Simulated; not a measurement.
**YB2: response to strain**

YB2 is deformed so: zz strain of -2 %. What stress and forces result, by LAPW, PAW and all-electron datasets made for the crystal?

Program: an electronic-structure code. Level of theory: DFT PBEsol, scalar-relativistic. These are calculated values, not measurements.

## Step 1: The starting structure

It takes space group P6/mmm (No. 191, hexagonal). The conventional cell has a = 3.304 Å, b = 3.304 Å, c = 3.846 Å, α = 90.00°, β = 90.00°, γ = 120.00°. Y (site symmetry 6/mmm) is surrounded by 12 B at 2.71 Å. Around B (site symmetry -6m2) lie 3 B at 1.91 Å and 6 Y at 2.71 Å.

Structure file:

```cif
data_structure
_symmetry_space_group_name_H-M 'P 1'
_symmetry_Int_Tables_number 1
_cell_length_a 3.3042
_cell_length_b 3.3042
_cell_length_c 3.8465
_cell_angle_alpha 90.000
_cell_angle_beta 90.000
_cell_angle_gamma 120.000
_cell_volume 36.37
loop_
_atom_site_label
_atom_site_type_symbol
_atom_site_fract_x
_atom_site_fract_y
_atom_site_fract_z
_atom_site_occupancy
Y1 Y 0.00000 0.00000 0.00000 1
B1 B 0.33333 0.66667 0.50000 1
B2 B 0.66667 0.33333 0.50000 1
```

Atoms are numbered in the order of the input: Y1, B2, B3.

## Step 2: The deformed structure

Space group P6/mmm before, P6/mmm after.

## Step 3: LAPW, all electrons

Contents of input.yaml:

```yaml
crystal:
  lattice:
    - [3.3041995067, 0.0, 0.0]
    - [-1.6520997534, 2.861520712, 0.0]
    - [0.0, 0.0, 3.76957]
  atoms:
    - { symbol: "Y", position: [0.0, 0.0, 0.0] }
    - { symbol: B, position: [0.3333333333, 0.6666666667, 0.5] }
    - { symbol: B, position: [0.6666666667, 0.3333333333, 0.5] }
kpoints:
  mp_grid: { grid: [11, 11, 9] }
  band_path:
    path:
      - [0.0, 0.0, 0.0]
      - [0.5, 0.0, 0.0]
      - [0.3333333333, 0.3333333333, 0.0]
      - [0.0, 0.0, 0.0]
      - [0.0, 0.0, 0.5]
      - [0.5, 0.0, 0.5]
      - [0.3333333333, 0.3333333333, 0.5]
      - [0.0, 0.0, 0.5]
      - [0.5, 0.0, 0.5]
    npoints: 5
scf:
  occupations: { method: fermi_dirac, width: 0.03 }
hamiltonian:
  xc: pbesol
  pseudopotentials: { kind: all_electron, lapw: { basis_error: 0.001 } }
output:
  forces: true
  stress: true
  eigenvalues: true
```

Launch:

```console
$ dft run input.yaml --threads 1 --pin off --max-ram 4096MiB --backend cpu --events-out ev --progress --plain --runs-dir out
```

What it wrote:

```text
LAPW: plane waves up to 8.231 Å⁻¹, error target 1.0e-3 eV per atom; small_component_spin mean_spin; B in spheres of 0.954 Å, 5 of its electrons in bands, Dirac shells []; Y in spheres of 1.282 Å, 29 of its electrons in bands, Dirac shells []
Engine: dft
Pseudopotentials: kind: all_electron
Pseudopotential: Y, LAPW, valence charge 29, Koelling and Harmon's equation, gaussian nucleus
Pseudopotential: B, LAPW, valence charge 5, Koelling and Harmon's equation, gaussian nucleus
Functional definition: PBEsol
  exchange = pbesol_x
  correlation = pbesol_c
Crystal: 3 atoms, lattice volume = 35.641 Å³
Basis set: ecut = 258.11959852694986 eV, 339 PW (Γ), exchange–correlation at level 2
Bands: 24, of which v1, the nominal top of the filled ones, is band 20 counted from 1 (19 counted from 0)
Symmetry: 24 space group operations
Space group: P6/mmm (ITA 191), of the structure as read, at distance tolerance 3.3e-5 Å
k-points: 80 of 1089
Non-local potential: Y, projectors of the file, none
Non-local potential: B, projectors of the file, none
Initial density: superposition of atomic densities (chi_scale 0.1, normalization cell, long waves kept (reshape's long-wave potential 0.00 eV rms))
Initial wavefunctions: plane waves of lowest kinetic energy (no species holds an atomic orbital)
Functional: x = pbesol(κ = 0.804, μ = 0.12345679012345678), c = pbesol(β = 0.046)
iter 1 solved again at ethr=6.35e-3 eV; its pass at ethr=1.00e-1 eV (dr2=2.47e0 eV) is discarded
SCF iter   1: F=—  HF=-93414.379868 eV  |F-HF|=—  |Δ(HF+E_count)|=         —  Δρ=5.68e-2  dr2=2.48e0  ethr=6.35e-3  ⟨swp⟩=2.0  Hψ=12535  notcnv=0
preconditioner: auto → Resta (q_TF=auto, 2.770 Å⁻¹)  ε∞=3.4  [insulator: Δε(μ)=0.087 eV  Ē_g=15.603 eV  σ=0.030 eV  W_gap=0.56  n_scr=20 (ndim 8)  ℏωp=24.1 eV  f_vac=0.000  D(μ)=0.84/eV (n_scr^D=2)  ε∞_Penn≈3.4]
SCF iter   2: F=—  HF=-93413.604081 eV  |F-HF|=—  |Δ(HF+E_count)|=   7.76e-1  Δρ=2.27e-2  dr2=3.46e-1  ethr=6.35e-3  ⟨swp⟩=3.0  Hψ=5459  notcnv=0
preconditioner: auto → Kerker (q_TF=auto, 2.770 Å⁻¹)  [metal: Δε(μ)=0.029 eV  Ē_g=15.598 eV  σ=0.030 eV  W_gap=0.23  n_scr=20 (ndim 8)  ℏωp=24.1 eV  f_vac=0.000  D(μ)=0.89/eV (n_scr^D=2)]
iter 3 solved again at ethr=8.65e-5 eV; its pass at ethr=8.87e-4 eV (dr2=3.37e-2 eV) is discarded
SCF iter   3: F=—  HF=-93413.518532 eV  |F-HF|=—  |Δ(HF+E_count)|=   8.55e-2  Δρ=7.80e-3  dr2=3.36e-2  ethr=8.65e-5  ⟨swp⟩=2.0  Hψ=9833  notcnv=0
SCF iter   4: F=—  HF=-93413.513466 eV  |F-HF|=—  |Δ(HF+E_count)|=         —  Δρ=1.42e-3  dr2=9.25e-4  ethr=8.62e-5  ⟨swp⟩=3.0  Hψ=5722  notcnv=0
the basis was enlarged: its passes take 43.9 KiB over the memory plan, 1 of 1 planned eigensolver slots
SCF iter   5: F=—  HF=-93413.512739 eV  |F-HF|=—  |Δ(HF+E_count)|=   7.27e-4  Δρ=7.72e-4  dr2=3.05e-4  ethr=2.37e-6  ⟨swp⟩=2.0  Hψ=5243  notcnv=0
SCF iter   6: F=—  HF=-93413.512703 eV  |F-HF|=—  |Δ(HF+E_count)|=   3.60e-5  Δρ=2.45e-4  dr2=3.78e-5  ethr=7.82e-7  ⟨swp⟩=2.0  Hψ=5243  notcnv=0
SCF iter   7: F=—  HF=-93413.512696 eV  |F-HF|=—  |Δ(HF+E_count)|=   7.26e-6  Δρ=4.78e-5  dr2=1.01e-6  ethr=9.70e-8  ⟨swp⟩=3.0  Hψ=5591  notcnv=0
SCF iter   8: F=-93413.512696 eV  HF=-93413.512696 eV  |F-HF|=1.15e-8  |Δ(HF+E_count)|=   1.97e-7  Δρ=1.46e-5  dr2=5.85e-8  ethr=2.59e-9  ⟨swp⟩=2.5  Hψ=5314  notcnv=0
SCF 1 converged in 8 iterations: F = -93413.512696 eV  dr2 = 5.85e-8
NSCF: frozen V_eff on 41 k-points
SCF converged after 8 iterations
Free energy (F): -93413.512696 eV
Harris-Foulkes:  -93413.512696 eV  (|F-HF|=1.15e-8)
Internal energy: -93413.509912 eV  (E = F + TS)
E sigma→0 (E₀):  -93413.511304 eV
Entropy (-TS):   -0.002783 eV (-0.928 meV/atom)
Fermi energy:    13.598435 eV
--- Per-component energies (eV) ---
  E_band       = -4226.605486
  E_kinetic    = 96276.230399
  E_xc         = -3147.379435
  E_electrostatic = -186542.360876  (all electrons and nuclei)
  E_smearing   = -0.002783  (= −TS)
  E_closure    = 0.000000  (closes the sum)
  E_atoms      = -93392.490850  (free atoms, spherical and without spin; not in F)
  Σ components = -93413.512696   (vs F -93413.512696, Δ=0.00e0)
  Basis errors (estimates in eV, not in F): energy 4.9e-4 per atom: plane waves 4.6e-4 (2.6e-4 summed), levels above the bands 1.3e-79, relativity 4.5e-9, radial functions 3.1e-5, core shells 3.8e-12; eigenvalues (radial functions only) 4.7e-6; not estimated: angular momenta, meshes, grids; target (lapw.basis_error) 1.0e-3; muffin-tin radii B 0.954 Å, Y 1.282 Å
--- Forces (eV/Å), atoms counted from 1 ---
  atom   1  Y      0.00000000    -0.00000000     0.00000000
  atom   2  B      0.00000000     0.00000000     0.00000000
  atom   3  B     -0.00000000    -0.00000000    -0.00000000
  max |Σ_I F_I| component: 9.25e-18 eV/Å
--- Stress (GPa, compression-positive) ---
       -2.817169       0.000000      -0.000000
        0.000000      -2.817169       0.000000
       -0.000000       0.000000       3.510928
  P = ⅓ Tr σ = -0.7078 GPa (-7.078 kbar)
--- Band table (eV; the first three rows and the last of 80) ---
  k-point 0: bands = ["-347.1343", "-265.0903", "-265.0785", "-265.0785", "-157.8058", "-157.8002", "-129.9636", "-129.9552", "-129.9552", "-129.9494", "-129.9494", "-27.2418", "-7.4326", "-6.8963", "-6.8963", "2.9177", "12.5785", "12.7596", "12.7596", "13.0271", "18.7165", "19.2808", "19.2808", "19.4635"]
  k-point 1: bands = ["-347.1343", "-265.0903", "-265.0785", "-265.0785", "-157.8058", "-157.8002", "-129.9636", "-129.9552", "-129.9552", "-129.9494", "-129.9494", "-27.2398", "-7.4833", "-6.8934", "-6.8934", "3.0897", "11.6060", "12.8505", "12.8505", "13.9773", "18.2294", "18.2294", "18.7637", "18.9544"]
  k-point 2: bands = ["-347.1343", "-265.0903", "-265.0785", "-265.0785", "-157.8058", "-157.8002", "-129.9636", "-129.9552", "-129.9552", "-129.9494", "-129.9494", "-27.2345", "-7.6081", "-6.8860", "-6.8860", "3.5576", "10.4481", "13.1105", "13.1105", "15.1164", "17.2028", "17.2028", "18.1751", "18.1751"]
  k-point 79: bands = ["-347.1343", "-265.0903", "-265.0785", "-265.0785", "-157.8033", "-157.8027", "-129.9636", "-129.9552", "-129.9552", "-129.9494", "-129.9494", "-27.0782", "-7.6982", "-7.4929", "-7.4707", "6.3068", "7.0863", "10.3718", "12.6092", "12.8437", "19.7773", "20.8932", "20.9560", "21.4699"]
```

Wall time 15 s (1 thread of Arm Neoverse V2, shared host); peak memory 0.35 GiB.

Result: pressure -0.71 GPa; no gap.

## Step 4: PAW with frozen cores

Contents of input.yaml:

```yaml
crystal:
  lattice:
    - [3.3041995067, 0.0, 0.0]
    - [-1.6520997534, 2.861520712, 0.0]
    - [0.0, 0.0, 3.76957]
  atoms:
    - { symbol: "Y", position: [0.0, 0.0, 0.0] }
    - { symbol: B, position: [0.3333333333, 0.6666666667, 0.5] }
    - { symbol: B, position: [0.6666666667, 0.3333333333, 0.5] }
kpoints:
  mp_grid: { grid: [11, 11, 9] }
scf:
  occupations: { method: fermi_dirac, width: 0.03 }
hamiltonian:
  xc: pbesol
  pseudopotentials: { kind: paw }
output:
  forces: true
  stress: true
  eigenvalues: true
  efg: { contact_densities: true }
  write_density: true
  write_potential: true
  elf: true
  volumetric_format: npy
```

Launch:

```console
$ dft run input.yaml --threads 1 --pin off --max-ram 4096MiB --backend cpu --events-out ev --progress --plain --runs-dir out
```

What it wrote:

```text
Y: output.efg is read without spin–orbit coupling, which moves field gradients at and beside such atoms by some per cent and up to a factor of two; PAW files take it under magnetization.noncollinear and magnetization.spin_orbit
Engine: dft
Pseudopotentials: kind: paw
Pseudopotential: Y, paw, valence charge 11, recommended cutoff 420 eV (normal)
Pseudopotential: B, paw, valence charge 3, recommended cutoff 420 eV (normal)
Functional definition: PBEsol
  exchange = pbesol_x
  correlation = pbesol_c
Crystal: 3 atoms, lattice volume = 35.641 Å³
Basis set: ecut = 420 eV, 709 PW (Γ), exchange–correlation on 48×48×54 points (8 copies of the dense FFT grid, shifted against one another)
Bands: 13, of which v1, the nominal top of the filled ones, is band 9 counted from 1 (8 counted from 0)
Symmetry: 24 space group operations
Space group: P6/mmm (ITA 191), of the structure as read, at distance tolerance 3.3e-5 Å
k-points: 80 of 1089
Non-local potential: Y, projectors of the file, l = 0: 3, l = 1: 2, l = 2: 2, l = 3: 1
Non-local potential: B, projectors of the file, l = 0: 2, l = 1: 2, l = 2: 1
PAW form: soft (Blöchl's): semilocal exchange-correlation on the pseudo side does not see the compensation charge
PAW frozen core: Y, regenerated for the run's functional, and the local potential with it (the file was generated under x = pbe(κ = 0.804, μ = 0.2195149727645171), c = pbe(β = 0.06672455060314922))
PAW frozen core: B, regenerated for the run's functional, and the local potential with it (the file was generated under x = pbe(κ = 0.804, μ = 0.2195149727645171), c = pbe(β = 0.06672455060314922))
PAW one-centre angular grid: Y, 590 points (default); XC on 64 Gauss nodes
PAW one-centre angular grid: B, 110 points (default); XC on 64 Gauss nodes
Initial density: superposition of atomic densities (neutral atoms: chi_scale 0, normalization atom), corrected by the library's trained network
Initial wavefunctions: pseudopotential atomic-orbital guess
Functional: x = pbesol(κ = 0.804, μ = 0.12345679012345678), c = pbesol(β = 0.046)
SCF iter   1: F=—  HF=-4102.287106 eV  |F-HF|=—  |Δ(HF+E_count)|=         —  Δρ=3.39e-3  dr2=5.00e-3  ethr=1.77e-3  ⟨swp⟩=5.8  Hψ=5521  notcnv=0
preconditioner: auto → none  [metal: Δε(μ)=0.063 eV  Ē_g=15.553 eV  σ=0.030 eV  W_gap=0.46  n_scr=8 (ndim 8)  ℏωp=24.1 eV  f_vac=0.000  D(μ)=0.96/eV (n_scr^D=8)  sad-step TF]
SCF iter   2: F=—  HF=-4102.286292 eV  |F-HF|=—  |Δ(HF+E_count)|=   8.14e-4  Δρ=1.80e-3  dr2=1.43e-3  ethr=2.94e-5  ⟨swp⟩=1.8  Hψ=1954  notcnv=0  defer=5
SCF iter   3: F=—  HF=-4102.285940 eV  |F-HF|=—  |Δ(HF+E_count)|=   3.51e-4  Δρ=3.40e-4  dr2=4.94e-5  ethr=8.43e-6  ⟨swp⟩=2.0  Hψ=1366  notcnv=0  defer=6
SCF iter   4: F=—  HF=-4102.285922 eV  |F-HF|=—  |Δ(HF+E_count)|=   1.87e-5  Δρ=1.16e-4  dr2=3.73e-6  ethr=2.91e-7  ⟨swp⟩=2.1  Hψ=1593  notcnv=0  defer=6
SCF iter   5: F=—  HF=-4102.285921 eV  |F-HF|=—  |Δ(HF+E_count)|=   7.54e-7  Δρ=3.02e-5  dr2=2.90e-7  ethr=2.19e-8  ⟨swp⟩=2.0  Hψ=1684  notcnv=0  defer=6
SCF iter   6: F=-4102.285921 eV  HF=-4102.285921 eV  |F-HF|=3.48e-8  |Δ(HF+E_count)|=   1.14e-7  Δρ=1.16e-5  dr2=4.34e-8  ethr=5.88e-10  ⟨swp⟩=7.7  Hψ=5281  notcnv=0
the search or the solves at the SCF's close seem to have found levels that the self-consistency loop had missed (the run counts 1). By its estimate they hold under 1e-12 electrons; where the run keeps them, the occupations were computed again with them
SCF 1 converged in 6 iterations: F = -4102.285921 eV  dr2 = 4.34e-8
SCF converged after 6 iterations
Free energy (F): -4102.285921 eV
Harris-Foulkes:  -4102.285921 eV  (|F-HF|=3.48e-8)
Internal energy: -4102.283136 eV  (E = F + TS)
E sigma→0 (E₀):  -4102.284529 eV
Entropy (-TS):   -0.002784 eV (-0.928 meV/atom)
Fermi energy:    12.124129 eV
--- Per-component energies (eV) ---
  E_band       = -36.143199
  E_kinetic    = 404.186963
  E_local      = -482.839210  (includes V_loc(G=0)·N_el)
  E_nonlocal   = 73.748423
  E_hartree    = 152.978728
  E_xc         = -237.699191
  E_vxc        = -277.132716  (∫ρ·V_xc dr)
  E_paw        = -2924.365228  (= ΣΔE_a)
  E_vpaw       = -60.059447  (= ΣTr[D̂ρ^β])
  E_aug_tail   = -0.000003  (compensation charges beyond the density's cutoff)
  E_ewald      = -1088.471813
  E_core_change = 0.178195  (= ΣΔE_core)
  E_smearing   = -0.002784  (= −TS)
  E_closure    = 0.000000  (closes the sum)
  Σ components = -4102.285921   (vs F -4102.285921, Δ=0.00e0)
--- Forces (eV/Å), atoms counted from 1 ---
  atom   1  Y     -0.00000000    -0.00000000     0.00000000
  atom   2  B      0.00000000     0.00000000    -0.00000000
  atom   3  B     -0.00000000    -0.00000000     0.00000000
  max |Σ_I F_I| component: 7.40e-17 eV/Å
--- Stress (GPa, compression-positive) ---
       -2.791689      -0.000000      -0.000000
        0.000000      -2.791689       0.000000
       -0.000000       0.000000       3.497311
  P = ⅓ Tr σ = -0.6954 GPa (-6.954 kbar)
--- PAW observables at the nuclei: V_zz in 10²¹ V/m², potentials from the cell's mean, atoms counted from 1 ---
  atom   1  Y  V_zz =    +1.236314   η = 0.0000   by run symmetry: allowed
            electrostatic potential = -5719.554020 V   contact ρ = 443148.655236 e/Å³
  atom   2  B  V_zz =    +0.253465   η = 0.0000   by run symmetry: allowed
            electrostatic potential = -329.768677 V   contact ρ = 481.624387 e/Å³
  atom   3  B  V_zz =    +0.253465   η = 0.0000   by run symmetry: allowed
            electrostatic potential = -329.768677 V   contact ρ = 481.624387 e/Å³
--- Band table (eV; the first three rows and the last of 80) ---
  k-point 0: bands = ["-28.7149", "-8.9069", "-8.3704", "-8.3704", "1.4427", "11.1046", "11.2860", "11.2860", "11.5529", "17.2386", "17.8057", "17.8057", "17.9879"]
  k-point 1: bands = ["-28.7129", "-8.9577", "-8.3675", "-8.3675", "1.6146", "10.1321", "11.3769", "11.3769", "12.5028", "16.7547", "16.7547", "17.2860", "17.4794"]
  k-point 2: bands = ["-28.7076", "-9.0826", "-8.3602", "-8.3602", "2.0826", "8.9743", "11.6370", "11.6370", "13.6415", "15.7283", "15.7283", "16.7003", "16.7003"]
  k-point 79: bands = ["-28.5513", "-9.1724", "-8.9670", "-8.9450", "4.8325", "5.6121", "8.8983", "11.1349", "11.3695", "18.3024", "19.4172", "19.4809", "19.9949"]
```

Wall time 3.5 s (1 thread of Arm Neoverse V2, shared host); peak memory 0.36 GiB.

Read from it: pressure -0.70 GPa; no gap; Vzz Y1 1.24 (η = 0.00), B2 0.25 (η = 0.00) (10²¹ V/m²).

Density in a lattice plane of the grid's cell (edges 3.30 and 3.30 Å, at 0.500 of the third edge), which holds B.

Values in e/Å³, 12 rows by 12 columns:
```
0.11 0.15 0.22 0.35 0.53 0.67 0.66 0.52 0.35 0.22 0.15 0.12
0.16 0.22 0.33 0.50 0.66 0.72 0.67 0.50 0.33 0.22 0.16 0.15
0.26 0.35 0.50 0.61 0.54 0.55 0.63 0.50 0.35 0.26 0.22 0.22
0.41 0.53 0.66 0.54 0.35 0.55 0.66 0.53 0.41 0.35 0.33 0.35
0.57 0.67 0.72 0.55 0.55 0.72 0.68 0.57 0.53 0.50 0.50 0.52
0.64 0.66 0.67 0.63 0.66 0.68 0.66 0.68 0.66 0.63 0.67 0.66
0.57 0.52 0.50 0.50 0.53 0.57 0.68 0.72 0.55 0.55 0.72 0.67
0.41 0.35 0.33 0.35 0.41 0.53 0.66 0.55 0.35 0.54 0.66 0.53
0.26 0.22 0.22 0.26 0.35 0.50 0.63 0.55 0.54 0.61 0.50 0.35
0.16 0.15 0.16 0.22 0.33 0.50 0.67 0.72 0.66 0.50 0.33 0.22
0.11 0.12 0.15 0.22 0.35 0.52 0.66 0.67 0.53 0.35 0.22 0.15
0.10 0.11 0.16 0.26 0.41 0.57 0.64 0.57 0.41 0.26 0.16 0.11
```
Columns run along the first of these edges and rows up along the second, over one cell in 12 and 12 even steps from the bottom left corner. Atoms in the plane (fractional): B at (0.33, 0.67), B at (0.67, 0.33).

ELF in the same plane.

Ten even steps from '0' (0.00) to '9' (0.88):
```
111235678999999876432111
122345678888888765432111
234456666666677665432222
345666543333456665443333
566665311002356666544444
777763100002467777655556
888752000014688887666677
999852000247899987666788
999853113578999876556789
999864345799999754346899
998765567899987531135899
988766678999874200025899
877666678888641000025788
765555677776420000136777
544444566665320011356666
333334456665433334566654
222223456677666666665443
111123456788888887654322
111123467899999987653211
011124578899999887542111
```
Columns run along the first of these edges and rows up along the second, over one cell in 24 and 20 even steps from the bottom left corner. Atoms in the plane (fractional): B at (0.33, 0.67), B at (0.67, 0.33).

Both are smooth fields of the valence electrons: close to the nuclei they are not physical.

The highest ELF values outside the cores: 0.88 on the B–B line, 1.0 Å from B; 0.72 beside B, off the lines to its neighbours, 0.9 Å from B.

(Continued in part 2 of 2.)
